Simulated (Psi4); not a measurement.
**H2 (hydrogen) at M06-2X/aug-cc-pVTZ**

What is the vertical singlet–triplet gap of H2 (hydrogen) at M06-2X/aug-cc-pVTZ? Input form: a Python script.

Program for the calculation: Psi4 1.11.

9 further runs of the same task are left out: 7 that didn't finish, 2 set aside as unsound or not needed.

**Experimental background.**

H₂ is two protons held by a single σ bond made of one electron pair, and its light nuclei make zero-point motion and isotopic mass matter in almost every measured energy. Coulomb explosion imaging of a supersonic jet gives an equilibrium distance of 1.34 a.u., from a Morse fit to the measured potential [9]. This is unusually short against the accepted value of about 1.4 a.u. and is a poor test of a calculated bond length.

The strength of the bond has been measured very precisely in D₂. Laser spectroscopy of a supersonic beam gives an adiabatic ionization energy of 124745.39374 ± 0.00003 cm⁻¹ between rovibrational ground levels, and a thermochemical cycle then gives D₀ = 36748.36228 ± 0.00003 cm⁻¹ for the centroid of the N = 0 level [5]. The static well depth of D₂ is greater than D₀ by the zero-point energy, roughly 0.19 eV. The static adiabatic ionization energy lies above the measured one by roughly 0.09 eV, because the ion is more weakly bound and has less zero-point energy.

Rotation of H₂ appears in the Raman spectrum of para-enriched gas at about 3 bar and room temperature, with lines at 355 (J = 0→2), 586 (1→3), 812 (2→4) and 1032 cm⁻¹ (3→5) [6]. High in the ground-state well, the v = 11 levels of H₂ with J = 1, 3, 4 and 5 lie at 32937.7554 ± 0.0016, 33186.4791 ± 0.0016, 33380.1025 ± 0.0033 and 33615.5371 ± 0.0018 cm⁻¹ above v = 0, J = 0; they were extracted from two-photon EF–X transitions using known EF level energies [7]. They test the anharmonic part of the potential, not a harmonic frequency.

Electronic excitation weakens the bond. In VUV absorption of D₂, the B state has its v = 0 and v = 1 levels (J = 0) at 90633.47 and 91575.79 cm⁻¹ above the ground level, each ± 0.03 cm⁻¹ [4], a much smaller vibrational spacing than in the ground state. The C ¹Πᵤ⁻ level with v = 0, J = 1 lies at 99424.672 ± 0.006 cm⁻¹, an earlier laser value quoted in [4]. The Q(1) line of the D–X (0,0) band of D₂ is at 113162.66 ± 0.06 cm⁻¹ [8].

Electron energy loss shows broader envelopes. Fits averaged over beam energies of 14–25 keV put the main excitation peak at 12.67 ± 0.02 eV in H₂ and 12.80 ± 0.04 eV in D₂, for gas at about 30 K [2]. A fit with three excitation peaks at 18.6 keV, on gas with 96 % D₂, gives 11.793 ± 0.020, 12.730 ± 0.005 and 14.875 ± 0.011 eV [3]. The two D₂ values near 12.8 eV are not the same quantity: the first is the only excitation peak in its fit, the second is one of three.

The closed shell interacts only weakly with rare gases. At room temperature, the second virial coefficient of the deuteron shielding of dilute D₂, after subtraction of an estimated bulk susceptibility term, is −0.55 ± 0.20 in He, 0.27 ± 0.09 in Ne and −3.78 ± 0.62 ppm mL/mol in Ar [1]. The Ne value is a small difference of two large terms and is opposite in sign to the calculated −0.38 ppm mL/mol, so its sign is not secure.

Sources

[1] "Weak intermolecular interactions in gas-phase NMR" (2011, arXiv:1107.5261)
[2] "Electron scattering on hydrogen and deuterium molecules at 14-25 keV by the "Troitsk nu-mass" experiment" (2016, arXiv:1603.04243)
[3] "Precision measurement of the electron energy-loss function in tritium and deuterium gas for the KATRIN experiment" (2021, arXiv:2105.06930)
[4] "VUV Fourier-transform absorption study of the Lyman and Werner bands in D2" (2012, arXiv:1204.3024)
[5] "Improved Ionization and Dissociation Energies of the Deuterium Molecule" (2022, arXiv:2202.00532)
[6] "Reconversion of Parahydrogen Gas in Surfactant-Coated Glass NMR Tubes" (2023, doi:10.3390/molecules28052329)
[7] "Precision measurements and test of molecular theory in highly excited vibrational states of H2 (v = 11)" (2016, doi:10.1007/s00340-016-6570-1)
[8] "VUV Spectroscopic Study of the D^1\Pi State of Molecular Deuterium" (2013, arXiv:1301.0415)
[9] "Determination of the He-He, Ne-Ne, Ar-Ar, and H$_{2}$ interaction potential by wave function imaging" (2018, arXiv:1802.02787)

This is context; the session makes no direct comparison.

## Step 1: Starting point

The species is H2 (2 atoms), meant as a singlet with charge 0. As SMILES, `[H][H]`. The coordinates come from a PBE0-D4/def2-TZVP relaxation.

Bond lengths: H1–H2 0.746 Å.

## Step 2: The energy at M06-2X/aug-cc-pVTZ

calc.py reads:

```python
import psi4

psi4.set_memory(1600000000)
psi4.set_num_threads(1)
psi4.core.set_output_file('psi4.out', False)

mol = psi4.geometry("""
H
H 1 0.746146
symmetry c1
""")

psi4.set_options({
    'basis': 'aug-cc-pVTZ',
    'puream': True,
    'e_convergence': 1e-09,
    'd_convergence': 1e-08,
    'scf_type': 'pk',
    'dft_radial_points': 99,
    'dft_spherical_points': 590,
})

e_tot, wfn = psi4.energy("m06-2x", return_wfn=True)
psi4.oeprop(wfn, "WIBERG_LOWDIN_INDICES", "DIPOLE", "MULLIKEN_CHARGES")
print(f'm06-2x energy: {e_tot:.10f} Eh')
for k, v in sorted(psi4.core.scalar_variables().items()):
    print(f'{k:45s} {v:18.10f}')
```

Launch:

```bash
python calc.py
```

psi4.out:

```text
[...]
  Running in c1 symmetry.
[...]
  Nuclear repulsion =    0.709214028715560
[...]
  Multiplicity = 1
[...]
  Nalpha       = 1
  Nbeta        = 1
[...]
    Number of basis functions: 46
[...]
   @RKS iter   1:    -1.16658813069787   -2.62332e-01   1.68688e-03 DIIS/ADIIS
[...]
   @RKS iter   6:    -1.16884975517993   -5.42366e-12   2.25948e-09 DIIS
[...]
    Orbital Energies [Eh]
    ---------------------
    Doubly Occupied:
       1A     -0.495180
    Virtual:
       2A      0.020177     3A      0.026396     4A      0.149614
       5A      0.158668     6A      0.158668     7A      0.227132
       8A      0.236199     9A      0.236199    10A      0.351731
      11A      0.361588    12A      0.702153    13A      0.702153
      14A      0.724382    15A      0.792819    16A      0.792819
      17A      0.802402    18A      0.864427    19A      0.864427
      20A      0.968340    21A      0.968340    22A      0.985412
      23A      0.985412    24A      1.015761    25A      1.369303
[...]
  @RKS Final Energy:    -1.16884975517993
   => Energetics <=
    Nuclear Repulsion Energy =              0.7092140287155598
    One-Electron Energy =                  -2.5000439790392499
    Two-Electron Energy =                   0.9609896182740399
    DFT Exchange-Correlation Energy =      -0.3390094231302785
    Empirical Dispersion Energy =           0.0000000000000000
    VV10 Nonlocal Energy =                  0.0000000000000000
    Total Energy =                         -1.1688497551799286
[...]
 Multipole Moments:
 ------------------------------------------------------------------------------------
     Multipole            Electronic (a.u.)      Nuclear  (a.u.)        Total (a.u.)
 ------------------------------------------------------------------------------------
 L = 1.  Multiply by 2.5417464519 to convert [e a0] to [Debye]
 Dipole X            :         -0.0000000            0.0000000           -0.0000000
 Dipole Y            :         -0.0000000            0.0000000           -0.0000000
 Dipole Z            :         -0.0000000            0.0000000           -0.0000000
 Magnitude           :                                                    0.0000000
[...]
  Mulliken Charges: (a.u.)
   Center  Symbol    Alpha    Beta     Spin     Total
       1     H     0.50000  0.50000  0.00000  0.00000
       2     H     0.50000  0.50000  0.00000 -0.00000
   Total alpha =  1.00000, Total beta =  1.00000, Total charge =  0.00000
  Wiberg Bond Indices using Orthogonal Lowdin Orbitals:
[...]
```

The script printed:

```text
m06-2x energy: -1.1688497552 Eh
CURRENT ENERGY                                     -1.1688497552
CURRENT REFERENCE ENERGY                           -1.1688497552
DD SOLVATION ENERGY                                 0.0000000000
DFT FUNCTIONAL TOTAL ENERGY                        -1.1688497552
DFT TOTAL ENERGY                                   -1.1688497552
DFT VV10 ENERGY                                     0.0000000000
DFT XC ENERGY                                      -0.3390094231
GRID ELECTRONS ALPHA                                1.0000000005
GRID ELECTRONS BETA                                 1.0000000005
GRID ELECTRONS TOTAL                                2.0000000009
NUCLEAR REPULSION ENERGY                            0.7092140287
ONE-ELECTRON ENERGY                                -2.5000439790
PCM POLARIZATION ENERGY                             0.0000000000
PE ENERGY                                           0.0000000000
SCF ITERATION ENERGY                               -1.1688497552
SCF ITERATIONS                                      6.0000000000
SCF TOTAL ENERGY                                   -1.1688497552
TWO-ELECTRON ENERGY                                 0.9609896183
XC GRID RADIAL POINTS                              99.0000000000
XC GRID SPHERICAL POINTS                          590.0000000000
XC GRID TOTAL POINTS                           114122.0000000000
```

It took 2.4 s on 1 thread of AMD EPYC 9R45 (Zen 5), shared host; peak memory 0.6 GiB.

## Step 3: The triplet: energy and forces at UM06-2X/aug-cc-pVTZ

run.py reads:

```python
import psi4

psi4.set_memory('1600 MB')
psi4.set_num_threads(1)
psi4.set_output_file('run.log', False)

m = psi4.geometry("""
0 3
H      0.60338955    -0.18746083     0.31274967
H     -0.60338955     0.18746083    -0.31274967
units bohr
symmetry c1
""")

psi4.set_options({
    'basis': 'aug-cc-pVTZ',
    'reference': 'uks',
    'puream': True,
    'e_convergence': 1e-09,
    'd_convergence': 1e-08,
    'scf_type': 'pk',
    'dft_radial_points': 99,
    'dft_spherical_points': 590,
    'maxiter': 100,
})

e_tot, wfn = psi4.gradient("M06-2X", return_wfn=True)
print('gradient / Eh bohr^-1')
print(e_tot.np.round(6))
print(f'energy = {wfn.energy():.10f} Eh')
```

Launch:

```bash
python run.py
```

run.log:

```text
[...]
  Running in c1 symmetry.
[...]
  Nuclear repulsion =    0.709214244738328
[...]
  Multiplicity = 3
[...]
  Nalpha       = 2
  Nbeta        = 0
[...]
    Number of basis functions: 46
[...]
   @UKS iter   1:    -0.74293088991333    1.61325e-01   2.83267e-03 ADIIS/DIIS
[...]
   @UKS iter   9:    -0.78033206587954   -2.54419e-12   2.60130e-09 DIIS
[...]
   @S^2 Observed:                2.000000000E+00
[...]
    Orbital Energies [Eh]
    ---------------------
    Alpha Occupied:
       1A     -0.749297     2A     -0.151730
    Alpha Virtual:
       3A      0.001119     4A      0.067944     5A      0.107628
       6A      0.107628     7A      0.187957     8A      0.237879
       9A      0.237879    10A      0.302449    11A      0.318205
      12A      0.587271    13A      0.666011    14A      0.666011
      15A      0.675260    16A      0.675260    17A      0.748353
      18A      0.748353    19A      0.763173    20A      0.902981
      21A      0.925498    22A      0.925498    23A      0.931100
      24A      0.931100    25A      1.236761    26A      1.688506
[...]
  @UKS Final Energy:    -0.78033206587954
   => Energetics <=
    Nuclear Repulsion Energy =              0.7092142447383283
    One-Electron Energy =                  -1.8415731533821535
    Two-Electron Energy =                   0.6359022842318233
    DFT Exchange-Correlation Energy =      -0.2838754414675421
    Empirical Dispersion Energy =           0.0000000000000000
    VV10 Nonlocal Energy =                  0.0000000000000000
    Total Energy =                         -0.7803320658795441
[...]
 Multipole Moments:
 ------------------------------------------------------------------------------------
     Multipole            Electronic (a.u.)      Nuclear  (a.u.)        Total (a.u.)
 ------------------------------------------------------------------------------------
 L = 1.  Multiply by 2.5417464519 to convert [e a0] to [Debye]
 Dipole X            :         -0.0000000            0.0000000           -0.0000000
 Dipole Y            :          0.0000000            0.0000000            0.0000000
 Dipole Z            :          0.0000000            0.0000000            0.0000000
 Magnitude           :                                                    0.0000000
[...]
  -Total Gradient:
     Atom            X                  Y                   Z
    ------   -----------------  -----------------  -----------------
       1       -0.267124631392    -0.000000000000     0.000000000000
       2        0.267124631392    -0.000000000000     0.000000000000
[...]
```

The script printed:

```text
gradient / Eh bohr^-1
[[-0.267125 -0.        0.      ]
 [ 0.267125 -0.        0.      ]]
energy = -0.7803320659 Eh
```

Wall time 5.1 s (1 thread of AMD EPYC 9R45 (Zen 5), shared host); peak memory 0.6 GiB.

## Step 4: Results

At M06-2X/aug-cc-pVTZ:

```
                                        quantity        value
                           singlet: total energy  -1.16885 Eh
                          singlet: dipole moment       0.00 D
                            singlet: HOMO energy    -13.47 eV
                            singlet: LUMO energy      0.55 eV
                          singlet: HOMO–LUMO gap     14.02 eV
                           triplet: total energy  -0.78033 Eh
                          triplet: dipole moment       0.00 D
     triplet: HOMO energy (highest over α and β)     -4.13 eV
                                   triplet: ⟨S²⟩        2.000
               triplet: largest force on an atom  13.736 eV/Å
vertical energy of the triplet above the singlet    10.572 eV
```

What this shows: At this shape the triplet lies 10.57 eV (1020 kJ/mol) above the singlet.
